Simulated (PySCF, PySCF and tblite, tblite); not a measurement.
# C₅H₉Br: conformers and averaged spectra, part 2 of 2

PySCF and tblite. Atoms count from 0. The steps go on from the part before.

## 10. Couplings, conformer 2: B3LYP/pcSseg-1+pcJ-1

The job: settings as JSON, then the geometry in Å.

```
{"job": {"xc": "B3LYP", "basis": {"default": "pcSseg-1", "H": "pcJ-1"}, "nuclei": ["H", "F", "P", "Si", "B"], "kind": "j"}, "charge": 0, "multiplicity": 1}
Br    -2.858180    -1.000042     0.115056
C     -1.036330    -0.408859     0.456688
C     -0.761437     1.010013    -0.014221
C      0.771503     1.090900     0.016727
C      1.275554    -0.365455    -0.157909
C      0.014729    -1.236146    -0.265987
H     -0.917707    -0.489741     1.547606
H     -1.139264     1.116328    -1.044127
H     -1.260678     1.772075     0.600864
H      1.154594     1.765140    -0.763086
H      1.113898     1.501183     0.979157
H      1.920634    -0.483360    -1.040679
H      1.879211    -0.668506     0.711175
H     -0.293167    -1.350765    -1.317938
H      0.132228    -2.244774     0.154760
```

The program printed:

```text
coarse grid: 55480 points
cycle   1  E = -2769.8165138349  dE = -6.953e-01  |g| = 7.947e-01  |ddm| = 3.082e+00
cycle   2  E = -2769.8026566657  dE =  1.386e-02  |g| = 5.832e-01  |ddm| = 6.955e-01
cycle   3  E = -2769.8526003448  dE = -4.994e-02  |g| = 2.046e-01  |ddm| = 5.829e-01
cycle   4  E = -2769.8626919813  dE = -1.009e-02  |g| = 4.009e-02  |ddm| = 2.369e-01
cycle   5  E = -2769.8630137215  dE = -3.217e-04  |g| = 1.786e-02  |ddm| = 5.322e-02
cycle   6  E = -2769.8630891333  dE = -7.541e-05  |g| = 1.465e-03  |ddm| = 1.532e-02
cycle   7  E = -2769.8630893812  dE = -2.479e-07  |g| = 6.967e-04  |ddm| = 1.701e-03
final grid: 117464 points
cycle   8  E = -2769.8630440158  dE = -2.605e-08  |g| = 8.441e-04  |ddm| = 2.530e-03
cycle   9  E = -2769.8630439305  dE =  8.529e-08  |g| = 1.057e-03  |ddm| = 1.529e-03
cycle  10  E = -2769.8630441603  dE = -2.298e-07  |g| = 8.054e-05  |ddm| = 8.433e-04
cycle  11  E = -2769.8630441618  dE = -1.508e-09  |g| = 1.481e-05  |ddm| = 8.274e-05
cycle  12  E = -2769.8630441618  dE = -5.457e-11  |g| = 6.258e-06  |ddm| = 2.442e-05
converged SCF energy = -2769.8630441618

Indirect spin-spin couplings (Hz)
  i      j    bonds     total        FC       PSO       DSO        SD
  6 H    7 H    3     13.308    13.406     2.137    -2.235         -
  6 H    8 H    3      7.029     6.559    -0.108     0.578         -
  6 H    9 H    4     -0.515    -0.453     1.539    -1.601         -
  6 H   10 H    4      0.165    -0.174    -0.540     0.879         -
  6 H   11 H    4     -0.528    -0.465     1.545    -1.608         -
  6 H   12 H    4      0.151    -0.177    -0.495     0.823         -
  6 H   13 H    3     13.298    13.395     2.134    -2.231         -
  6 H   14 H    3      7.125     6.655    -0.115     0.586         -
  7 H    8 H    2    -13.608   -14.034     1.881    -1.455         -
  7 H    9 H    3     11.888    11.676    -0.304     0.516         -
  7 H   10 H    3     13.287    13.474     2.077    -2.263         -
  7 H   11 H    4     -0.273    -0.283     0.407    -0.397         -
  7 H   12 H    4     -0.726    -0.570     1.629    -1.785         -
  7 H   13 H    4      0.391    -0.136    -1.150     1.677         -
  7 H   14 H    4     -0.380    -0.232     1.442    -1.590         -
  8 H    9 H    3      0.753     0.828     1.025    -1.099         -
  8 H   10 H    3      9.354     9.179    -0.204     0.379         -
  8 H   11 H    4     -0.747    -0.572     1.611    -1.786         -
  8 H   13 H    4     -0.389    -0.240     1.439    -1.588         -
  8 H   14 H    4      1.471     1.687     1.603    -1.820         -
  9 H   10 H    2    -15.114   -15.162     2.027    -1.980         -
  9 H   11 H    3     12.719    12.622    -0.299     0.396         -
  9 H   12 H    3      4.990     5.243     1.618    -1.872         -
  9 H   13 H    4     -0.274    -0.276     0.449    -0.447         -
  9 H   14 H    4     -0.737    -0.561     1.615    -1.791         -
 10 H   11 H    3      5.387     5.644     1.648    -1.905         -
 10 H   12 H    3     14.516    14.374    -0.544     0.686         -
 10 H   13 H    4     -0.726    -0.569     1.630    -1.787         -
 11 H   12 H    2    -15.148   -15.195     2.027    -1.980         -
 11 H   13 H    3     12.192    11.974    -0.328     0.545         -
 11 H   14 H    3      0.828     0.907     1.047    -1.126         -
 12 H   13 H    3     13.024    13.208     2.062    -2.246         -
 12 H   14 H    3      9.534     9.358    -0.213     0.389         -
 13 H   14 H    2    -13.666   -14.092     1.880    -1.454         -
```

Run time: 37 s. Hardware: 1 thread of Arm Neoverse V2, shared host; peak memory 1.2 GiB.

In short: HOMO -7.36 eV, LUMO -0.03 eV; dipole 2.21 D.

## 11. Averages: properties at wB97X-D/pcSseg-1 in chloroform

The job: settings as JSON, then the geometry in Å.

```
{"job": {"study": "conf", "smiles": "BrC1CCCC1", "search": {"seed": 32, "n_embed": 90, "ff_keep": 14, "window": 3.0, "nmax": 8, "temps": [180, 230, 298.15, 330, 400], "t_ref": 298.15, "order": 0.0005, "geom": true}, "level": {"nmr": {"xc": "wB97X-D", "basis": "pcSseg-1", "solvent": "chloroform"}, "sp": {"xc": "B3LYP", "basis": "def2-TZVP", "solvent": "chloroform"}, "j": {"xc": "B3LYP", "basis": {"default": "pcSseg-1", "H": "pcJ-1"}, "nuclei": ["H", "F", "P", "Si", "B"], "top": 4}}, "kind": "conf"}, "charge": 0, "multiplicity": 1}
Br     1.903770    -0.572565    -1.650079
C      1.244210    -0.046142     0.131202
C      0.254270    -1.075749     0.650032
C     -1.057779    -0.753923    -0.080016
C     -0.958750     0.736960    -0.483905
C      0.406401     1.217647     0.029104
H      2.153830     0.057271     0.735406
H      0.596107    -2.112005     0.520815
H      0.146147    -0.899385     1.735094
H     -1.156153    -1.385800    -0.974667
H     -1.932036    -0.963058     0.553721
H     -1.007539     0.839906    -1.577718
H     -1.779101     1.342201    -0.071188
H      0.868821     1.997694    -0.591382
H      0.313387     1.624937     1.051667
```

The program printed:

```text
conformer  sym    E(xTB)   E(DFT)   G(298.15 K)  weight  dipole/D
    1     Cs      0.000    0.000    0.000   0.6870    2.927
    2     Cs      0.419    0.775    0.466   0.3130    2.959

mean shielding (ppm) by class
class atoms           180 K      230 K   298.15 K      330 K      400 K
  0 Br 0           2244.828   2247.965   2251.398   2252.678   2254.921
  1 C  1            119.252    119.936    120.684    120.964    121.453
  2 C  2,5          144.429    144.439     144.45    144.455    144.462
  3 C  3,4          161.972    161.922    161.867    161.846     161.81
  4 H  6             27.087     27.152     27.222     27.249     27.295
  5 H  7,13           29.52     29.552     29.587       29.6     29.623
  6 H  8,14          29.539     29.517     29.494     29.485      29.47
  7 H  9,11          29.449     29.466     29.485     29.492     29.505
  8 H  10,12         29.684     29.695     29.708     29.713     29.722
```

The search (ETKDG and KDG, MMFF94s, GFN2-xTB) embedded 90 structures, kept 2 distinct ones after the force field and 2 after xTB; 2 were carried on (window 3.0 kcal/mol at the search's own energies). Energies: B3LYP/def2-TZVP in chloroform with D3(BJ).

The conformers at 298 K:

| no. | group | mirror pair | ΔE xTB | ΔE DFT | ΔG | weight (%) | μ (D) | A, B, C (GHz) |
| --- | --- | --- | --- | --- | --- | --- | --- | --- |
| 1 | Cs | no | 0.00 | 0.00 | 0.00 | 68.7 | 2.93 | 4.43, 1.51, 1.43 |
| 2 | Cs | no | 0.42 | 0.78 | 0.47 | 31.3 | 2.96 | 6.46, 1.18, 1.04 |

Energies in kcal/mol. ΔG holds xTB vibrations and rotation, symmetry numbers and mirror pairs.

Weights (%) by temperature:

| no. | 180 K | 230 K | 298 K | 330 K | 400 K |
| --- | --- | --- | --- | --- | --- |
| 1 | 85.0 | 77.2 | 68.7 | 65.5 | 60.0 |
| 2 | 15.0 | 22.8 | 31.3 | 34.5 | 40.0 |

How the weights hang on the way they are made:

| scheme | 1 | 2 | mean μ (D) |
| --- | --- | --- | --- |
| DFT free energy | 69 | 31 | 2.94 |
| DFT energy, symmetry counted | 79 | 21 | 2.93 |
| DFT energy alone | 79 | 21 | 2.93 |
| xTB energy, symmetry counted | 67 | 33 | 2.94 |
| xTB free energy | 55 | 45 | 2.94 |
| lowest conformer only | 100 | 0 | 2.93 |
| equal weights | 50 | 50 | 2.94 |
| conformers found from three starts alone | 100 | 0 | 2.93 |

Shifts against references run at the same level (1H TMS 31.36, 13C TMS 185.3 ppm of shielding), by class of atoms, at 298 K:

| atoms | environment | no. 1 | no. 2 | average | measured |
| --- | --- | --- | --- | --- | --- |
| C1 | sp3 CH bonded to Br | 67.3 | 58.6 | 64.6 | 53.5 |
| C2, C5 | sp3 CH2 in a ring | 40.9 | 40.7 | 40.8 | 37.9 |
| C3, C4 | sp3 CH2 in a ring | 23.2 | 23.9 | 23.4 | 23.3 |
| H6 | hydrogen on an sp3 CH bonded to Br | 4.40 | 3.57 | 4.14 | – |
| H9, H11 | hydrogen on an sp3 CH2 in a ring | 1.95 | 1.72 | 1.88 | – |
| H8, H14 | hydrogen on an sp3 CH2 in a ring | 1.78 | 2.06 | 1.87 | – |
| H7, H13 | hydrogen on an sp3 CH2 in a ring | 1.90 | 1.49 | 1.77 | – |
| H10, H12 | hydrogen on an sp3 CH2 in a ring | 1.70 | 1.55 | 1.65 | – |
| Br0 | bromine bonded to C | 2239 (σ) | 2279 (σ) | 2251 (σ) | – |

Measured: solution, not stated per compound (mostly CDCl3 or CCl4); Pretsch, Buehlmann, Badertscher, Structure Determination of Organic Compounds, 4th ed. (2009).

Couplings (Hz, B3LYP/pcSseg-1+pcJ-1; one pair named for each class, the eight largest averages at most for each number of bonds), from conformers that hold 100 % of the weight:

| pair | bonds | no. 1 | no. 2 | average |
| --- | --- | --- | --- | --- |
| H9–H10 | 2 | -14.7 | -15.1 | -14.8 |
| H7–H8 | 2 | -15.3 | -13.6 | -14.8 |
| H9–H11 | 3 | 14.9 | 12.7 | 14.2 |
| H10–H12 | 3 | 11.7 | 14.5 | 12.6 |
| H8–H10 | 3 | 11.1 | 9.4 | 10.6 |
| H7–H9 | 3 | 9.5 | 12.0 | 10.3 |
| H8–H9 | 3 | 12.6 | 0.8 | 8.9 |
| H6–H8 | 3 | 5.1 | 7.1 | 5.7 |
| H9–H12 | 3 | 5.2 | 5.2 | 5.2 |
| H6–H7 | 3 | 1.1 | 13.3 | 4.9 |
| H7–H13 | 4 | 2.3 | 0.4 | 1.7 |
| H8–H14 | 4 | 1.1 | 1.5 | 1.2 |
| H6–H9 | 4 | -1.0 | -0.5 | -0.8 |
| H7–H12 | 4 | -0.7 | -0.7 | -0.7 |
| H8–H11 | 4 | -0.7 | -0.7 | -0.7 |

Effective distances for nuclear Overhauser effects, ⟨r⁻⁶⟩^(−1/6) as a mean over all pairs of two classes, so longer than the nearest pair where a class holds remote atoms (Å): H9···H10 1.97; H7···H8 1.99; H6···H8 2.45; H8···H10 2.65; H7···H9 2.67; H6···H7 2.76; H7···H10 3.14; H8···H9 3.22.

## 12. What came out

This closing draws on all 2 parts.

| quantity | value |
| --- | --- |
| conformers | 2; the first in weight is no. 1 (Cs), 69 % at 298 K |
| root-mean-square dipole | 2.94 D |
| averaged 13C shifts (wB97X-D/pcSseg-1 in chloroform) | 64.6, 40.8, 23.4 ppm |
| averaged 1H shifts (wB97X-D/pcSseg-1 in chloroform) | 4.14, 1.88, 1.87, 1.77, 1.65 ppm |

In words: At 298 K conformer 1 holds 69 % of the ensemble (85 % at 180 K, 60 % at 400 K). Among conformers over 5 %, C1 differs by 8.8 ppm, while the average moves by 2.2 ppm from 180 to 400 K. Against 3 measured 13C shifts the average misses by 4.7 ppm, the leading conformer alone by 5.6 ppm. Spin-orbit coupling is left out, which matters for shifts of atoms bonded to Br. Vibration is missing from the shifts, so part of that gap is not the functional's. Spin-orbit coupling is left out, which matters at and beside the heavy atoms.
